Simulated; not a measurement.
# Si2W: field gradients as cell or settings change, part 2 of 2

More tests of how the quadrupolar parameters of Si2W respond to changes of cell, atoms or settings. The cell is a structure deposited in the COD. Planned: ions relaxed at fixed cell; a check of algorithm with beta with ndim with grid; functional r2SCAN at the relaxed positions; a check of xc with preconditioner.

DFT, PBE, plane-wave PAW, default files, scalar-relativistic, frozen cores, as far as a step names no other.

## Step 3: Trying other settings (scf.mixing.algorithm = msr1, scf.mixing.beta = 0.5, scf.mixing.ndim = 16, kpoints.mp_grid.grid = [30, 30, 30])

input.yaml reads:

```yaml
crystal:
  lattice:
    - [-1.6069, 1.6069, 3.91495]
    - [1.6069, -1.6069, 3.91495]
    - [1.6069, 1.6069, -3.91495]
  atoms:
    - { symbol: Si, position: [0.3347, 0.3347, 0.0] }
    - { symbol: Si, position: [0.6653, 0.6653, 0.0] }
    - { symbol: W, position: [0.0, 0.0, 0.0] }
kpoints:
  mp_grid: { grid: [30, 30, 30] }
scf:
  occupations: { method: fermi_dirac, width: 0.05 }
  mixing: { algorithm: msr1, beta: 0.5, ndim: 16 }
hamiltonian:
  xc: pbe
  pseudopotentials: { kind: paw, frozen_core: stored }
output:
  forces: true
  stress: true
  populations: true
  efg: {}
```

Command:

```console
dft run input.yaml --threads 1 --pin off --max-ram 3072MiB --backend cpu --events-out ev --progress --plain --runs-dir out
```

Log (excerpt; [...] marks lines left out):

```text
Warning: RAYON_NUM_THREADS=1 ignored (pool sized by the plan → 1); use --threads N
W: output.efg is read without spin–orbit coupling, which moves field gradients at and beside such atoms by some per cent and up to a factor of two; PAW files take it under magnetization.noncollinear and magnetization.spin_orbit
[...]
Pseudopotentials: kind: paw
Pseudopotential: Si, paw, valence charge 4, recommended cutoff 420 eV (normal), Si.paw
Pseudopotential: W, paw, valence charge 14, recommended cutoff 420 eV (normal), W.paw
Functional definition: PBE
[...]
Crystal: 3 atoms, lattice volume = 40.436 Å³
Basis set: ecut = 420 eV, 793 PW (Γ), exchange–correlation on 64×64×64 points (8 copies of the dense FFT grid, shifted against one another)
Bands: 15, of which v1, the nominal top of the filled ones, is band 11 counted from 1 (10 counted from 0)
Symmetry: 16 space group operations
[...]
        0.000000       3.136248       0.000000
        0.000000       0.000000       3.577384
  P = ⅓ Tr σ = 3.2833 GPa (32.833 kbar)
--- PAW observables at the nuclei: V_zz in 10²¹ V/m², potentials from the cell's mean, atoms counted from 1 ---
  atom   1  Si V_zz =    -0.885108   η = 0.0000   by run symmetry: allowed
            electrostatic potential = -1370.482692 V   contact ρ = none
  atom   2  Si V_zz =    -0.885108   η = 0.0000   by run symmetry: allowed
            electrostatic potential = -1370.482692 V   contact ρ = none
  atom   3  W  V_zz =   -15.038777   η = 0.0000   by run symmetry: allowed
            electrostatic potential = -14813.102943 V   contact ρ = none
--- Band table (eV; the first three rows and the last of 1992) ---
  k-point 0: bands = ["-57.0314", "-21.3334", "-21.3094", "-21.3094", "2.6721", "9.8933", "13.0112", "13.4235", "13.9036", "13.9036", "17.3589", "19.4983", "19.6835", "19.8199", "19.8199"]
[...]
--- Löwdin populations: 3 sites ---
  site symbol       q [e]
     0     Si      3.9266
     1     Si      3.9266
     2      W     13.9092
  spilling = 0.010795 (of n_electrons = 22.000000)
```

Run time: 4.5 min. Hardware: 1 thread of Intel Xeon at 2.50GHz (Skylake/Cascade Lake), shared host; peak memory 1.2 GiB.

At the end: no gap over 0.1 eV on the mesh, largest force 0.059 eV/Å, pressure 3.3 GPa.

Against step 1 (V_zz in 10²¹ V/m²):

| site | atoms | V_zz, PBE, rigid cores | V_zz, new settings | η, PBE, rigid cores | η, new settings |
| --- | --- | --- | --- | --- | --- |
| Si | 1, 2 | -0.89 | -0.89 | 0.00 | 0.00 |
| W | 3 | -15.00 | -15.04 | 0.00 | 0.00 |

The sizes of the gradients above 0.15 moved by 0.3 % at W (-15.000 to -15.039). The free energy moved by -0.2 meV/atom.

## Step 4: Functional r2SCAN at the relaxed positions

input.yaml reads:

```yaml
crystal:
  lattice:
    - [-1.6069, 1.6069, 3.91495]
    - [1.6069, -1.6069, 3.91495]
    - [1.6069, 1.6069, -3.91495]
  atoms:
    - { symbol: Si, position: [0.3343886318, 0.3343886318, 0.0] }
    - { symbol: Si, position: [0.6656113682, 0.6656113682, 0.0] }
    - { symbol: W, position: [0.0, 0.0, 0.0] }
kpoints:
  mp_grid: { grid: [20, 20, 20] }
scf:
  occupations: { method: fermi_dirac, width: 0.05 }
hamiltonian:
  xc: r2scan
  pseudopotentials: { kind: paw, frozen_core: stored }
output:
  forces: true
  stress: true
  populations: true
  efg: {}
```

Command:

```console
dft run input.yaml --threads 1 --pin off --max-ram 3072MiB --backend cpu --events-out ev --progress --plain --runs-dir out
```

Log (excerpt; [...] marks lines left out):

```text
Warning: RAYON_NUM_THREADS=1 ignored (pool sized by the plan → 1); use --threads N
W: output.efg is read without spin–orbit coupling, which moves field gradients at and beside such atoms by some per cent and up to a factor of two; PAW files take it under magnetization.noncollinear and magnetization.spin_orbit
[...]
[... 1 set-up line as earlier in the session ...]
Pseudopotential: Si, paw, valence charge 4, recommended cutoff 500 eV (meta_gga), Si.paw
Pseudopotential: W, paw, valence charge 14, recommended cutoff 500 eV (meta_gga), W.paw
Functional definition: r2SCAN
[...]
Crystal: 3 atoms, lattice volume = 40.436 Å³
Basis set: ecut = 500 eV, 1039 PW (Γ), exchange–correlation on 144×144×144 points (64 copies of the dense FFT grid, shifted against one another)
Bands: 15, of which v1, the nominal top of the filled ones, is band 11 counted from 1 (10 counted from 0)
[... 1 set-up line as earlier in the session ...]
[...]
       -0.000000      -1.087558       0.000000
       -0.000000       0.000000      -2.503333
  P = ⅓ Tr σ = -1.5595 GPa (-15.595 kbar)
--- PAW observables at the nuclei: V_zz in 10²¹ V/m², potentials from the cell's mean, atoms counted from 1 ---
  atom   1  Si V_zz =    -0.921524   η = 0.0000   by run symmetry: allowed
            electrostatic potential = -1369.846982 V   contact ρ = none
  atom   2  Si V_zz =    -0.921524   η = 0.0000   by run symmetry: allowed
            electrostatic potential = -1369.846982 V   contact ρ = none
  atom   3  W  V_zz =   -15.086792   η = 0.0000   by run symmetry: allowed
            electrostatic potential = -14813.346296 V   contact ρ = none
--- Band table (eV; the first three rows and the last of 641) ---
  k-point 0: bands = ["-59.0326", "-22.6834", "-22.6439", "-22.6439", "1.8475", "9.4794", "12.8222", "13.3224", "13.6571", "13.6571", "17.3124", "19.6969", "19.8550", "19.9236", "19.9236"]
[...]
--- Löwdin populations: 3 sites ---
  site symbol       q [e]
     0     Si      3.9164
     1     Si      3.9164
     2      W     13.9165
  spilling = 0.011393 (of n_electrons = 22.000000)
```

It took 3 min on 1 thread of Intel Xeon at 2.50GHz (Skylake/Cascade Lake), shared host; peak memory 0.88 GiB.

The run ends with no gap over 0.1 eV on the mesh, largest force 0.097 eV/Å, pressure -1.6 GPa.

Beside the values of step 2 (V_zz in 10²¹ V/m²):

| site | atoms | V_zz, PBE, rigid cores | V_zz, r2SCAN, rigid cores | η, PBE, rigid cores | η, r2SCAN, rigid cores |
| --- | --- | --- | --- | --- | --- |
| Si | 1, 2 | -0.90 | -0.92 | 0.00 | 0.00 |
| W | 3 | -15.07 | -15.09 | 0.00 | 0.00 |

The sizes of the gradients above 0.15 moved by 2.2 % at Si (-0.90 to -0.92). The cutoff follows the datasets, from 420 to 500 eV. With rigid cores the core electrons don't respond to the crystal's field.

## Step 5: Trying other settings (hamiltonian.xc = lda, scf.mixing.preconditioner = kerker)

input.yaml reads:

```yaml
crystal:
  lattice:
    - [-1.6069, 1.6069, 3.91495]
    - [1.6069, -1.6069, 3.91495]
    - [1.6069, 1.6069, -3.91495]
  atoms:
    - { symbol: Si, position: [0.3347, 0.3347, 0.0] }
    - { symbol: Si, position: [0.6653, 0.6653, 0.0] }
    - { symbol: W, position: [0.0, 0.0, 0.0] }
kpoints:
  mp_grid: { grid: [20, 20, 20] }
scf:
  occupations: { method: fermi_dirac, width: 0.05 }
  mixing: { preconditioner: kerker }
hamiltonian:
  xc: lda
  pseudopotentials: { kind: paw, frozen_core: stored }
output:
  forces: true
  stress: true
  populations: true
  efg: {}
```

Command:

```console
dft run input.yaml --threads 1 --pin off --max-ram 3072MiB --backend cpu --events-out ev --progress --plain --runs-dir out
```

Log (excerpt; [...] marks lines left out):

```text
Warning: <dir> the record states the generating functional pbe (its physics header spells it `PBE`), which answers neither for hamiltonian.xc's functional nor for the lda family's, and the run keeps its frozen core as the file was made (hamiltonian.pseudopotentials.frozen_core says where [...]
Warning: RAYON_NUM_THREADS=1 ignored (pool sized by the plan → 1); use --threads N
W: output.efg is read without spin–orbit coupling, which moves field gradients at and beside such atoms by some per cent and up to a factor of two; PAW files take it under magnetization.noncollinear and magnetization.spin_orbit
[...]
[... 3 set-up lines as earlier in the session ...]
Functional definition: SPW92
[...]
Crystal: 3 atoms, lattice volume = 40.436 Å³
Basis set: ecut = 420 eV, 793 PW (Γ)
Bands: 15, of which v1, the nominal top of the filled ones, is band 11 counted from 1 (10 counted from 0)
[...]
  atom   3  W      0.00000000     0.00000000     0.00000000
[...]
--- Stress (GPa, compression-positive) ---
       -5.395004       0.000000      -0.000000
        0.000000      -5.395004       0.000000
       -0.000000       0.000000      -5.550144
  P = ⅓ Tr σ = -5.4467 GPa (-54.467 kbar)
--- PAW observables at the nuclei: V_zz in 10²¹ V/m², potentials from the cell's mean, atoms counted from 1 ---
  atom   1  Si V_zz =    -0.902043   η = 0.0000   by run symmetry: allowed
            electrostatic potential = -1370.711959 V   contact ρ = none
  atom   2  Si V_zz =    -0.902043   η = 0.0000   by run symmetry: allowed
            electrostatic potential = -1370.711959 V   contact ρ = none
  atom   3  W  V_zz =   -15.260331   η = 0.0000   by run symmetry: allowed
            electrostatic potential = -14813.362813 V   contact ρ = none
--- Band table (eV; the first three rows and the last of 641) ---
  k-point 0: bands = ["-57.2724", "-21.5671", "-21.5375", "-21.5375", "2.4675", "9.6621", "12.7695", "13.1302", "13.6453", "13.6453", "17.0682", "19.2140", "19.4931", "19.5820", "19.5820"]
[...]
--- Löwdin populations: 3 sites ---
  site symbol       q [e]
     0     Si      3.9171
     1     Si      3.9171
     2      W     13.9371
  spilling = 0.010395 (of n_electrons = 22.000000)
```

Wall time 80 s (1 thread of Intel Xeon at 2.50GHz (Skylake/Cascade Lake), shared host); peak memory 0.59 GiB.

State: no gap over 0.1 eV on the mesh, largest force 0.067 eV/Å, pressure -5.4 GPa.

What changed since step 1 (V_zz in 10²¹ V/m²):

| site | atoms | V_zz, PBE, rigid cores | V_zz, new settings | η, PBE, rigid cores | η, new settings |
| --- | --- | --- | --- | --- | --- |
| Si | 1, 2 | -0.89 | -0.90 | 0.00 | 0.00 |
| W | 3 | -15.00 | -15.26 | 0.00 | 0.00 |

The sizes of the gradients above 0.15 moved by 1.8 % at Si (-0.886 to -0.902).

## Step 6: What came out

What follows sums up all 2 parts.

```
                                                                                                                             quantity                                                                       value
                                                                                                                       state (step 1)  no gap over 0.1 eV on the mesh, largest force 0.053 eV/Å, pressure 3.3 GPa
                                                                                                     V_zz by site, step 1 (10²¹ V/m²)                                                          Si -0.89, W -15.00
                                                                                   step 2 (ions relaxed at fixed cell) against step 1                                              1.7 % at Si (-0.886 to -0.902)
step 3 (scf.mixing.algorithm = msr1, scf.mixing.beta = 0.5, scf.mixing.ndim = 16, kpoints.mp_grid.grid = [30, 30, 30]) against step 1                                             0.3 % at W (-15.000 to -15.039)
                                                                                            step 4 (functional r2SCAN) against step 2                                                2.2 % at Si (-0.90 to -0.92)
                                                     step 5 (hamiltonian.xc = lda, scf.mixing.preconditioner = kerker) against step 1                                              1.8 % at Si (-0.886 to -0.902)
```

What this shows: The largest gradient sits at W (10 Si at 2.62 Å). Relaxation left the atoms where they were, to a few thousandths of an ångström. Between PBE, rigid cores and r2SCAN, rigid cores the gradients differ by up to 2.2 %. The program warns that gradients near heavy atoms lack spin–orbit coupling.
